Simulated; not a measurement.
**GaAs: Mg on a Ga site**

Aim: put Mg on a Ga site into a supercell of GaAs, relax it, and see where its spin, its levels and any extra charge sit.

Method: DFT PBE, scalar-relativistic, plane waves, PAW.

**1. The system as given**

It takes space group F-43m (No. 216, cubic). The conventional cell has a = 5.654 Å, b = 5.654 Å, c = 5.654 Å, α = 90.00°, β = 90.00°, γ = 90.00°. Ga (site symmetry -43m) has 4 As at 2.45 Å as nearest neighbours. As (site symmetry -43m) has 4 Ga at 2.45 Å as nearest neighbours.

Structure file:

```cif
data_structure
_symmetry_space_group_name_H-M 'F-43m'
_symmetry_Int_Tables_number 216
_cell_length_a 5.6537
_cell_length_b 5.6537
_cell_length_c 5.6537
_cell_angle_alpha 90.000
_cell_angle_beta 90.000
_cell_angle_gamma 90.000
_cell_volume 180.72
loop_
_atom_site_label
_atom_site_type_symbol
_atom_site_symmetry_multiplicity
_atom_site_Wyckoff_symbol
_atom_site_fract_x
_atom_site_fract_y
_atom_site_fract_z
_atom_site_occupancy
Ga1 Ga 4 a 0.00000 0.00000 0.00000 1
As1 As 4 c 0.25000 0.75000 0.75000 1
```

The runs take a perfect supercell of 54 atoms; the defect goes to fractional position (0.000, 0.000, 0.000).

**2. The perfect supercell**

Contents of input.yaml:

```yaml
crystal:
  lattice:
    - [0.0, 8.48055, 8.48055]
    - [8.48055, 0.0, 8.48055]
    - [8.48055, 8.48055, 0.0]
  atoms:
    - { symbol: Ga, position: [0.0, 0.0, 0.0] }
    - { symbol: Ga, position: [0.0, 0.0, 0.333333] }
    - { symbol: Ga, position: [0.0, 0.0, 0.666667] }
    - { symbol: Ga, position: [0.0, 0.333333, 0.0] }
    - { symbol: Ga, position: [0.0, 0.333333, 0.333333] }
    - { symbol: Ga, position: [0.0, 0.333333, 0.666667] }
    - { symbol: Ga, position: [0.0, 0.666667, 0.0] }
    - { symbol: Ga, position: [0.0, 0.666667, 0.333333] }
    - { symbol: Ga, position: [0.0, 0.666667, 0.666667] }
    - { symbol: Ga, position: [0.333333, 0.0, 0.0] }
    - { symbol: Ga, position: [0.333333, 0.0, 0.333333] }
    - { symbol: Ga, position: [0.333333, 0.0, 0.666667] }
    - { symbol: Ga, position: [0.333333, 0.333333, 0.0] }
    - { symbol: Ga, position: [0.333333, 0.333333, 0.333333] }
    - { symbol: Ga, position: [0.333333, 0.333333, 0.666667] }
    - { symbol: Ga, position: [0.333333, 0.666667, 0.0] }
    - { symbol: Ga, position: [0.333333, 0.666667, 0.333333] }
    - { symbol: Ga, position: [0.333333, 0.666667, 0.666667] }
    - { symbol: Ga, position: [0.666667, 0.0, 0.0] }
    - { symbol: Ga, position: [0.666667, 0.0, 0.333333] }
    - { symbol: Ga, position: [0.666667, 0.0, 0.666667] }
    - { symbol: Ga, position: [0.666667, 0.333333, 0.0] }
    - { symbol: Ga, position: [0.666667, 0.333333, 0.333333] }
    - { symbol: Ga, position: [0.666667, 0.333333, 0.666667] }
    - { symbol: Ga, position: [0.666667, 0.666667, 0.0] }
    - { symbol: Ga, position: [0.666667, 0.666667, 0.333333] }
    - { symbol: Ga, position: [0.666667, 0.666667, 0.666667] }
    - { symbol: As, position: [0.083333, 0.083333, 0.083333] }
    - { symbol: As, position: [0.083333, 0.083333, 0.416667] }
    - { symbol: As, position: [0.083333, 0.083333, 0.75] }
    - { symbol: As, position: [0.083333, 0.416667, 0.083333] }
    - { symbol: As, position: [0.083333, 0.416667, 0.416667] }
    - { symbol: As, position: [0.083333, 0.416667, 0.75] }
    - { symbol: As, position: [0.083333, 0.75, 0.083333] }
    - { symbol: As, position: [0.083333, 0.75, 0.416667] }
    - { symbol: As, position: [0.083333, 0.75, 0.75] }
    - { symbol: As, position: [0.416667, 0.083333, 0.083333] }
    - { symbol: As, position: [0.416667, 0.083333, 0.416667] }
    - { symbol: As, position: [0.416667, 0.083333, 0.75] }
    - { symbol: As, position: [0.416667, 0.416667, 0.083333] }
    - { symbol: As, position: [0.416667, 0.416667, 0.416667] }
    - { symbol: As, position: [0.416667, 0.416667, 0.75] }
    - { symbol: As, position: [0.416667, 0.75, 0.083333] }
    - { symbol: As, position: [0.416667, 0.75, 0.416667] }
    - { symbol: As, position: [0.416667, 0.75, 0.75] }
    - { symbol: As, position: [0.75, 0.083333, 0.083333] }
    - { symbol: As, position: [0.75, 0.083333, 0.416667] }
    - { symbol: As, position: [0.75, 0.083333, 0.75] }
    - { symbol: As, position: [0.75, 0.416667, 0.083333] }
    - { symbol: As, position: [0.75, 0.416667, 0.416667] }
    - { symbol: As, position: [0.75, 0.416667, 0.75] }
    - { symbol: As, position: [0.75, 0.75, 0.083333] }
    - { symbol: As, position: [0.75, 0.75, 0.416667] }
    - { symbol: As, position: [0.75, 0.75, 0.75] }
basis:
  ecutwfc: 420
  fft_grid_basis: typed
kpoints:
  mp_grid: { grid: [1, 1, 1] }
hamiltonian:
  xc: pbe
  pseudopotentials: { kind: paw }
scf:
  occupations: { method: gaussian, width: 0.05 }
output:
  forces: true
  stress: false
  eigenvalues: true
  bader: false
  write_density: true
  volumetric_format: npy
```

The run is started by

```console
> dft run input.yaml --threads 8 --pin off --max-ram 16384MiB --backend cpu --events-out ev --progress --plain --runs-dir out
```

The log of the run, cut to the lines that bear on the results:

```text
Warning: the atoms were moved onto the symmetric positions of the space group found under crystal.symmetry.tolerance 1.0e-5 (fractional; no operation is sought that the atoms, as they stand in a round, miss by more than twice it, and no atom is moved by as much as it), and the run uses [...]
Warning: RAYON_NUM_THREADS=8 ignored (pool sized by the plan → 8); use --threads N
[...]
Pseudopotentials: kind: paw
Pseudopotential: Ga, paw, valence charge 13, recommended cutoff 420 eV (normal), Ga.paw
Pseudopotential: As, paw, valence charge 15, recommended cutoff 420 eV (normal), As.paw
Functional definition: PBE
[...]
Crystal: 54 atoms, lattice volume = 1219.838 Å³
Basis set: ecut = 420 eV, 23829 PW (Γ), exchange–correlation on 162×162×162 points (8 copies of the dense FFT grid, shifted against one another)
[...]
k-points: 1
[...]
SCF iter   1: F=—  HF=-233260.003263 eV  |F-HF|=—  |Δ(HF+E_count)|=         —  Δρ=5.14e-3  dr2=3.65e-1  ethr=1.77e-3  ⟨swp⟩=5.0  Hψ=1490  notcnv=0  defer=27
[...]
SCF iter   9: F=-233259.910695 eV  HF=-233259.910695 eV  |F-HF|=5.26e-8  |Δ(HF+E_count)|=   3.62e-7  Δρ=2.11e-6  dr2=2.85e-8  ethr=1.32e-11  ⟨swp⟩=10.0  Hψ=1860  notcnv=0
[...]
SCF converged after 9 iterations
Free energy (F): -233259.910695 eV
[...]
E sigma→0 (E₀):  -233259.910695 eV
Fermi energy:    8.551590 eV
[...]
--- Forces (eV/Å), atoms counted from 1 ---
  atom   1  Ga    -0.00000000     0.00000000    -0.00000000
  atom   2  Ga    -0.00000000     0.00000000    -0.00000000
  atom   3  Ga    -0.00000000     0.00000000    -0.00000000
  atom   4  Ga    -0.00000000     0.00000000    -0.00000000
  atom   5  Ga    -0.00000000     0.00000000    -0.00000000
  atom   6  Ga    -0.00000000     0.00000000    -0.00000000
  atom   7  Ga    -0.00000000     0.00000000    -0.00000000
  atom   8  Ga    -0.00000000     0.00000000    -0.00000000
[...]
--- Band table (eV) ---
[...]
```

It took 14 s on 8 threads of AMD EPYC 7R43 (Zen 3), shared host; peak memory 1.9 GiB.

**3. Relaxing the defect cell**


Changes to input.yaml since step 2:

```diff
@@ -6,3 +6,3 @@
   atoms:
-    - { symbol: Ga, position: [0.0, 0.0, 0.0] }
+    - { symbol: Mg, position: [0.0025874932, -0.0045271389, -0.0042913276], spin: 0.5 }
     - { symbol: Ga, position: [0.0, 0.0, 0.333333] }
@@ -33,5 +33,5 @@
     - { symbol: Ga, position: [0.666667, 0.666667, 0.666667] }
-    - { symbol: As, position: [0.083333, 0.083333, 0.083333] }
+    - { symbol: As, position: [0.0808391775, 0.0773989064, 0.0863570637], spin: 0.5 }
     - { symbol: As, position: [0.083333, 0.083333, 0.416667] }
-    - { symbol: As, position: [0.083333, 0.083333, 0.75] }
+    - { symbol: As, position: [0.0753311649, 0.0874180076, 0.7499034391], spin: 0.5 }
     - { symbol: As, position: [0.083333, 0.416667, 0.083333] }
@@ -39,3 +39,3 @@
     - { symbol: As, position: [0.083333, 0.416667, 0.75] }
-    - { symbol: As, position: [0.083333, 0.75, 0.083333] }
+    - { symbol: As, position: [0.0853953817, 0.7495766234, 0.0787769442], spin: 0.5 }
     - { symbol: As, position: [0.083333, 0.75, 0.416667] }
@@ -51,3 +51,3 @@
     - { symbol: As, position: [0.416667, 0.75, 0.75] }
-    - { symbol: As, position: [0.75, 0.083333, 0.083333] }
+    - { symbol: As, position: [0.7486629549, 0.0843203023, 0.0824481574], spin: 0.5 }
     - { symbol: As, position: [0.75, 0.083333, 0.416667] }
@@ -60,2 +60,4 @@
     - { symbol: As, position: [0.75, 0.75, 0.75] }
+magnetization:
+  spin_polarized: true
 basis:
@@ -73,5 +75,10 @@
   stress: false
-  eigenvalues: true
+  eigenvalues: false
   bader: false
-  write_density: true
+  write_density: false
   volumetric_format: npy
+  populations: true
+relax:
+  adjacent_minimum: "off"
+  max_steps: 25
+  f_tol: 0.05
```

The run is started by

```console
> dft run input.yaml --threads 8 --pin off --max-ram 16384MiB --backend cpu --events-out ev --progress --plain --runs-dir out
```

The log of the run, cut to the lines that bear on the results:

```text
settings of this run that can trade accuracy for cost: output.eigenvalues: false. Do not mix this run's numbers with those of runs without the same settings; the input reference describes each key
Warning: RAYON_NUM_THREADS=8 ignored (pool sized by the plan → 8); use --threads N
[...]
[... 1 set-up line as earlier in the session ...]
Pseudopotential: Mg, paw, valence charge 10, recommended cutoff 420 eV (normal), Mg.paw
[... 2 set-up lines as earlier in the session ...]
[...]
WARN: the starting moments were not kept: the SCF closed with an absolute magnetisation of 5.7e-3 μB, where they sum to 2.5 μB in size (5 sites). That is at most 0.1 of that sum. Measured as dr2_m measures the in/out step, that magnetisation stands 3.4e-7 eV from none, at or under the [...]
    41     As     15.0658    -0.0000
    42     As     15.0657    -0.0000
    43     As     15.0659    -0.0000
    44     As     15.0657    -0.0000
    45     As     15.4104    -0.0000
    46     As     15.0656    -0.0000
    47     As     15.0654    -0.0000
    48     As     15.0656    -0.0000
    49     As     15.0658    -0.0000
    50     As     15.0655    -0.0000
    51     As     15.0655    -0.0000
    52     As     15.0656    -0.0000
    53     As     15.0668    -0.0000
  spilling = 0.001562 (of n_electrons = 753.000000)
settings of this run that can trade accuracy for cost: output.eigenvalues: false. Do not mix this run's numbers with those of runs without the same settings; the input reference describes each key
```

Wall time 89 s (8 threads of AMD EPYC 7R43 (Zen 3), shared host); peak memory 3.2 GiB.

```csv
step,energy from step 1 (eV),largest force component (eV/Å)
1,0.000,0.913
2,-0.271,0.173
3,-0.280,0.032
```

(Continued in part 2 of 3.)
